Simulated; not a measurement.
# TiO2: response to strain, part 2 of 2

Aim: deform TiO2 (equal xx and yy strain of +3 %) and compute stress, forces and field gradients with LAPW, PAW and all-electron datasets made for the crystal.

DFT LDA; a database cell (COD). «Crystal datasets» are all-electron PAW datasets made for this crystal. Earlier steps stand in the parts before.

## 5. All-electron PAW on datasets made for the crystal

Contents of input.yaml:

```yaml
crystal:
  lattice:
    - [4.73182, 0.0, 0.0]
    - [0.0, 4.73182, 0.0]
    - [0.0, 0.0, 2.959]
  atoms:
    - { symbol: Ti, position: [0.0, 0.0, 0.0] }
    - { symbol: Ti, position: [0.5, 0.5, 0.5] }
    - { symbol: O, position: [0.306, 0.306, 0.0] }
    - { symbol: O, position: [0.194, 0.806, 0.5] }
    - { symbol: O, position: [0.694, 0.694, 0.0] }
    - { symbol: O, position: [0.806, 0.194, 0.5] }
kpoints:
  mp_grid: { grid: [7, 7, 10] }
scf:
  occupations: { method: fermi_dirac, width: 0.05 }
hamiltonian:
  xc: lda
  pseudopotentials: { kind: all_electron, datasets: crystal }
output:
  forces: true
  stress: true
  eigenvalues: true
  efg: { contact_densities: true }
```

Launch:

```console
> dft run input.yaml --threads 2 --pin off --max-ram 8192MiB --backend cpu --events-out ev --progress --plain --runs-dir out
```

Output:

```text
hamiltonian.pseudopotentials.datasets: crystal makes datasets for this crystal and solves the spheres of its atoms anew in each pass: cutoff 460.0 eV, the density's 1840.0 eV; for an error of 0.50 meV an atom under PBE, 3.0 meV for the cell; an energy difference from a run of another recipe may be off by several times the error for the cell, under r2SCAN by more, where some 0.1 meV an atom stays at smaller errors; O in spheres of 0.915 Å, 6 of its electrons in bands; Ti in spheres of 1.048 Å, 12 of its electrons in bands
Engine: dft
Pseudopotentials: kind: all_electron
Pseudopotential: Ti, paw, valence charge 12, recommended cutoff 460 eV (normal), Koelling and Harmon's equation, gaussian nucleus
Pseudopotential: O, paw, valence charge 6, recommended cutoff 460 eV (normal), Koelling and Harmon's equation, gaussian nucleus
Functional definition: SPW92
  exchange = slater_x
  correlation = pw_c
Crystal: 6 atoms, lattice volume = 66.252 Å³
Basis set: ecut = 460 eV, 1511 PW (Γ)
Bands: 30, of which v1, the nominal top of the filled ones, is band 24 counted from 1 (23 counted from 0)
Symmetry: 16 space group operations
Space group: P42/mnm (ITA 136), of the structure as read, at distance tolerance 4.0e-5 Å
k-points: 60 of 490
Non-local potential: Ti, projectors of the file, l = 0: 2, l = 1: 3, l = 2: 2
Non-local potential: O, projectors of the file, l = 0: 1, l = 1: 2
PAW form: soft (Blöchl's): semilocal exchange-correlation on the pseudo side does not see the compensation charge
PAW one-centre angular grid: Ti, 590 points (default); XC on its mesh's 1861 points in the sphere
PAW one-centre angular grid: O, 110 points (default); XC on its mesh's 1915 points in the sphere
Initial density: superposition of atomic densities (neutral atoms: chi_scale 0, normalization atom)
Initial wavefunctions: pseudopotential atomic-orbital guess
Functional: x = slater, c = lda
iter 1 solved again at ethr=7.96e-2 eV; its pass at ethr=1.00e-1 eV (dr2=3.82e1 eV) is discarded
SCF iter   1: F=—  HF=-54530.425066 eV  |F-HF|=—  |Δ(HF+E_count)|=         —  Δρ=2.37e-1  dr2=3.79e1  ethr=7.96e-2  ⟨swp⟩=2.0  Hψ=8453  notcnv=0
preconditioner: auto → Resta (q_TF=auto, 2.586 Å⁻¹)  ε∞=3.6  [insulator: Δε(μ)=5.693 eV  Ē_g=18.628 eV  σ=0.050 eV  W_gap=1.00  n_scr=18 (ndim 8)  ℏωp=30.3 eV  f_vac=0.000  D(μ)=0.00/eV (n_scr^D=0)  ε∞_Penn≈3.6]
SCF iter   2: F=—  HF=-54522.870354 eV  |F-HF|=—  |Δ(HF+E_count)|=    7.55e0  Δρ=1.39e-1  dr2=8.75e0  ethr=7.91e-2  ⟨swp⟩=4.0  Hψ=5065  notcnv=0
SCF iter   3: F=—  HF=-54521.775434 eV  |F-HF|=—  |Δ(HF+E_count)|=    1.09e0  Δρ=4.07e-2  dr2=1.14e0  ethr=1.82e-2  ⟨swp⟩=3.5  Hψ=4283  notcnv=0
SCF iter   4: F=—  HF=-54521.874551 eV  |F-HF|=—  |Δ(HF+E_count)|=   9.91e-2  Δρ=5.95e-2  dr2=2.44e0  ethr=2.37e-3  ⟨swp⟩=4.0  Hψ=5361  notcnv=0  defer=1
SCF iter   5: F=—  HF=-54521.688222 eV  |F-HF|=—  |Δ(HF+E_count)|=   1.86e-1  Δρ=4.07e-2  dr2=1.19e0  ethr=2.37e-3  ⟨swp⟩=2.0  Hψ=3602  notcnv=0
iter 6 solved again at ethr=1.30e-4 eV; its pass at ethr=2.37e-3 eV (dr2=6.26e-2 eV) is discarded
SCF iter   6: F=—  HF=-54521.544399 eV  |F-HF|=—  |Δ(HF+E_count)|=   1.44e-1  Δρ=9.65e-3  dr2=6.36e-2  ethr=1.30e-4  ⟨swp⟩=2.1  Hψ=7980  notcnv=0
SCF iter   7: F=—  HF=-54521.535583 eV  |F-HF|=—  |Δ(HF+E_count)|=   8.82e-3  Δρ=4.50e-3  dr2=1.55e-2  ethr=1.30e-4  ⟨swp⟩=2.0  Hψ=3601  notcnv=0
SCF iter   8: F=—  HF=-54521.535751 eV  |F-HF|=—  |Δ(HF+E_count)|=   1.68e-4  Δρ=5.42e-4  dr2=1.00e-4  ethr=3.22e-5  ⟨swp⟩=3.0  Hψ=3664  notcnv=0  defer=1
SCF iter   9: F=—  HF=-54521.535771 eV  |F-HF|=—  |Δ(HF+E_count)|=   2.03e-5  Δρ=4.26e-4  dr2=1.38e-4  ethr=2.09e-7  ⟨swp⟩=3.9  Hψ=5394  notcnv=0
SCF iter  10: F=—  HF=-54521.535760 eV  |F-HF|=—  |Δ(HF+E_count)|=   1.12e-5  Δρ=3.13e-4  dr2=7.53e-5  ethr=2.09e-7  ⟨swp⟩=2.0  Hψ=3244  notcnv=0
SCF iter  11: F=—  HF=-54521.535749 eV  |F-HF|=—  |Δ(HF+E_count)|=   1.10e-5  Δρ=2.01e-5  dr2=2.84e-7  ethr=1.57e-7  ⟨swp⟩=3.4  Hψ=3546  notcnv=0
SCF iter  12: F=-54521.535749 eV  HF=-54521.535749 eV  |F-HF|=6.36e-8  |Δ(HF+E_count)|=   8.94e-8  Δρ=1.09e-5  dr2=7.31e-8  ethr=5.92e-10  ⟨swp⟩=4.1  Hψ=4974  notcnv=0
SCF 1 converged in 12 iterations: F = -54521.535753 eV  dr2 = 7.31e-8
  Residual-converged pass: ⟨swp⟩=3.7  Hψ=4323  notcnv=0  max |occ|·‖R‖ = 6.6e-6 eV (tolerance 6.7e-6 eV)  dr2=7.48e-8  dr2_onsite=2.53e-8  max |Δocc| = 8.3e-13
SCF converged after 12 iterations
Free energy (F): -54521.535753 eV
Harris-Foulkes:  -54521.535753 eV  (|F-HF|=6.36e-8)
Internal energy: -54521.535753 eV  (E = F + TS)
E sigma→0 (E₀):  -54521.535753 eV
Past the cutoff: the bands carry plane waves up to 1.75 times it, of which those up to 1.5 times it add -0.000163 eV an atom, each by itself; the spheres take 0.000139 eV an atom off the energy for waves past 1.75 times it
By the cutoff:   a pressure is off by up to 0.006 GPa (1.2 times the spheres' own share and the shells' term, over an atom's volume, and 0.004 GPa: a bound that held against runs at twice the plane waves)
Past the cutoffs: a stress includes 0.0019 GPa for waves and charges beyond them, in addition to the slope of what the spheres take
In the spheres:  the bands' charges fall short by 3.5e-7 e at most (sound up to 1e-3)
Fermi energy:    8.907704 eV
--- Per-component energies (eV) ---
  The terms above E_closure are by the made datasets' own strengths, without shells solved beside the bands.
--- Forces (eV/Å), atoms counted from 1 ---
  atom   1  Ti     0.00000000    -0.00000000     0.00000000
  atom   2  Ti     0.00000000     0.00000000     0.00000000
  atom   3  O      0.19044505     0.19044505     0.00000000
  atom   4  O     -0.19044505     0.19044505     0.00000000
  atom   5  O     -0.19044505    -0.19044505     0.00000000
  atom   6  O      0.19044505    -0.19044505     0.00000000
  max |Σ_I F_I| component: 1.11e-16 eV/Å
--- Stress (GPa, compression-positive) ---
      -18.512042       0.000000       0.000000
        0.000000     -18.512042       0.000000
        0.000000       0.000000     -17.997303
  P = ⅓ Tr σ = -18.3405 GPa (-183.405 kbar)
--- PAW observables at the nuclei: V_zz in 10²¹ V/m², potentials from the cell's mean, atoms counted from 1 ---
  atom   1  Ti V_zz =    +3.535788   η = 0.4794   by run symmetry: allowed
            electrostatic potential = -2522.459035 V   contact ρ = 56471.979201 e/Å³
  atom   2  Ti V_zz =    +3.535788   η = 0.4794   by run symmetry: allowed
            electrostatic potential = -2522.459035 V   contact ρ = 56471.979201 e/Å³
  atom   3  O  V_zz =    +2.488655   η = 0.5140   by run symmetry: allowed
            electrostatic potential = -621.212436 V   contact ρ = 2125.978558 e/Å³
  atom   4  O  V_zz =    +2.488655   η = 0.5140   by run symmetry: allowed
            electrostatic potential = -621.212436 V   contact ρ = 2125.978558 e/Å³
  atom   5  O  V_zz =    +2.488655   η = 0.5140   by run symmetry: allowed
            electrostatic potential = -621.212436 V   contact ρ = 2125.978558 e/Å³
  atom   6  O  V_zz =    +2.488655   η = 0.5140   by run symmetry: allowed
            electrostatic potential = -621.212436 V   contact ρ = 2125.978558 e/Å³
--- Band table (eV; the first three rows and the last of 60) ---
  k-point 0: bands = ["-48.2538", "-48.2413", "-24.8430", "-24.8430", "-24.7094", "-24.7094", "-24.6673", "-24.6428", "-9.5348", "-8.4213", "-7.7842", "-7.7842", "2.5380", "3.0327", "3.4843", "4.5391", "4.5391", "5.5740", "5.5740", "6.3609", "7.4868", "7.6552", "7.6552", "8.0345", "9.8071", "10.0478", "10.4517"]
  k-point 1: bands = ["-48.2495", "-48.2377", "-24.8327", "-24.8327", "-24.7100", "-24.7069", "-24.7069", "-24.6871", "-9.4323", "-8.3611", "-7.8294", "-7.8294", "2.6856", "3.1459", "3.5987", "4.3789", "4.3789", "5.8128", "5.8128", "6.0342", "7.0517", "7.4630", "7.4630", "8.0176", "10.0625", "10.1603", "10.3640"]
  k-point 2: bands = ["-48.2384", "-48.2282", "-24.8202", "-24.8048", "-24.8048", "-24.8018", "-24.7010", "-24.7010", "-9.1522", "-8.2121", "-7.9477", "-7.9477", "3.0892", "3.4458", "3.9356", "4.1896", "4.1896", "5.3143", "6.1611", "6.2081", "6.2081", "6.9665", "6.9665", "7.8953", "10.1959", "10.3762", "10.5398"]
  k-point 59: bands = ["-48.2062", "-48.2062", "-25.0962", "-25.0953", "-24.7144", "-24.7132", "-24.7044", "-24.7043", "-8.3763", "-8.3300", "-8.0121", "-7.9632", "3.4550", "3.6872", "3.7260", "3.9291", "4.6830", "4.8272", "5.3474", "5.3995", "6.9016", "6.9217", "7.3065", "7.3894", "10.2941", "10.4964", "11.0891"]
```

Wall time 12 s (2 threads of Intel Xeon 6975P-C (Granite Rapids), shared host); peak memory 0.87 GiB.

In short: pressure -18.34 GPa; gap on the k mesh 1.77 eV; largest force 0.269 eV/Å; Vzz Ti1 3.54 (η = 0.48), O3 2.49 (η = 0.51) (10²¹ V/m²).

## 6. Side by side

Stress (GPa, compression positive):

| method | xx | yy | zz | yz | xz | xy |
| --- | --- | --- | --- | --- | --- | --- |
| LAPW | -18.51 | -18.51 | -18.00 | 0.00 | 0.00 | 0.00 |
| PAW | -18.67 | -18.67 | -18.24 | 0.00 | 0.00 | 0.00 |
| crystal datasets | -18.51 | -18.51 | -18.00 | 0.00 | 0.00 | 0.00 |

Forces (eV/Å):

| atom | LAPW x | LAPW y | LAPW z | PAW x | PAW y | PAW z | crystal datasets x | crystal datasets y | crystal datasets z |
| --- | --- | --- | --- | --- | --- | --- | --- | --- | --- |
| Ti1 | 0.000 | 0.000 | 0.000 | 0.000 | 0.000 | 0.000 | 0.000 | 0.000 | 0.000 |
| Ti2 | 0.000 | 0.000 | 0.000 | 0.000 | 0.000 | 0.000 | 0.000 | 0.000 | 0.000 |
| O3 | 0.191 | 0.191 | 0.000 | 0.194 | 0.194 | 0.000 | 0.190 | 0.190 | 0.000 |
| O4 | -0.191 | 0.191 | 0.000 | -0.194 | 0.194 | 0.000 | -0.190 | 0.190 | 0.000 |
| O5 | -0.191 | -0.191 | 0.000 | -0.194 | -0.194 | 0.000 | -0.190 | -0.190 | 0.000 |
| O6 | 0.191 | -0.191 | 0.000 | 0.194 | -0.194 | 0.000 | 0.190 | -0.190 | 0.000 |

| method | pressure (GPa) | gap on the k mesh (eV) | largest force (eV/Å) | Vzz Ti1 (10²¹ V/m²) | Vzz O3 (10²¹ V/m²) | SCF cycles, all passes |
| --- | --- | --- | --- | --- | --- | --- |
| LAPW | -18.34 | 1.77 | 0.270 | – | – | 12 |
| PAW | -18.53 | 1.78 | 0.275 | 3.56 | 2.58 | 7 |
| crystal datasets | -18.34 | 1.77 | 0.269 | 3.54 | 2.49 | 12 |

## 7. Outcome

The summary covers parts 1 to 2.

| quantity | value |
| --- | --- |
| pressure | LAPW -18.34, PAW -18.53, crystal datasets -18.34 GPa |
| largest shear or deviatoric stress (LAPW) | 0.34 GPa |

**Reading.** The largest part of the stress beyond the pressure is 0.34 GPa in size, in the zz component; the atoms are carried along and not relaxed. No run of the undeformed cell stands beside it, so the pressure holds what the given cell had before the change. PAW: stress within 0.24 GPa of LAPW, forces within 4 meV/Å. Crystal datasets: stress within 0.01 GPa of LAPW, forces within 1 meV/Å.
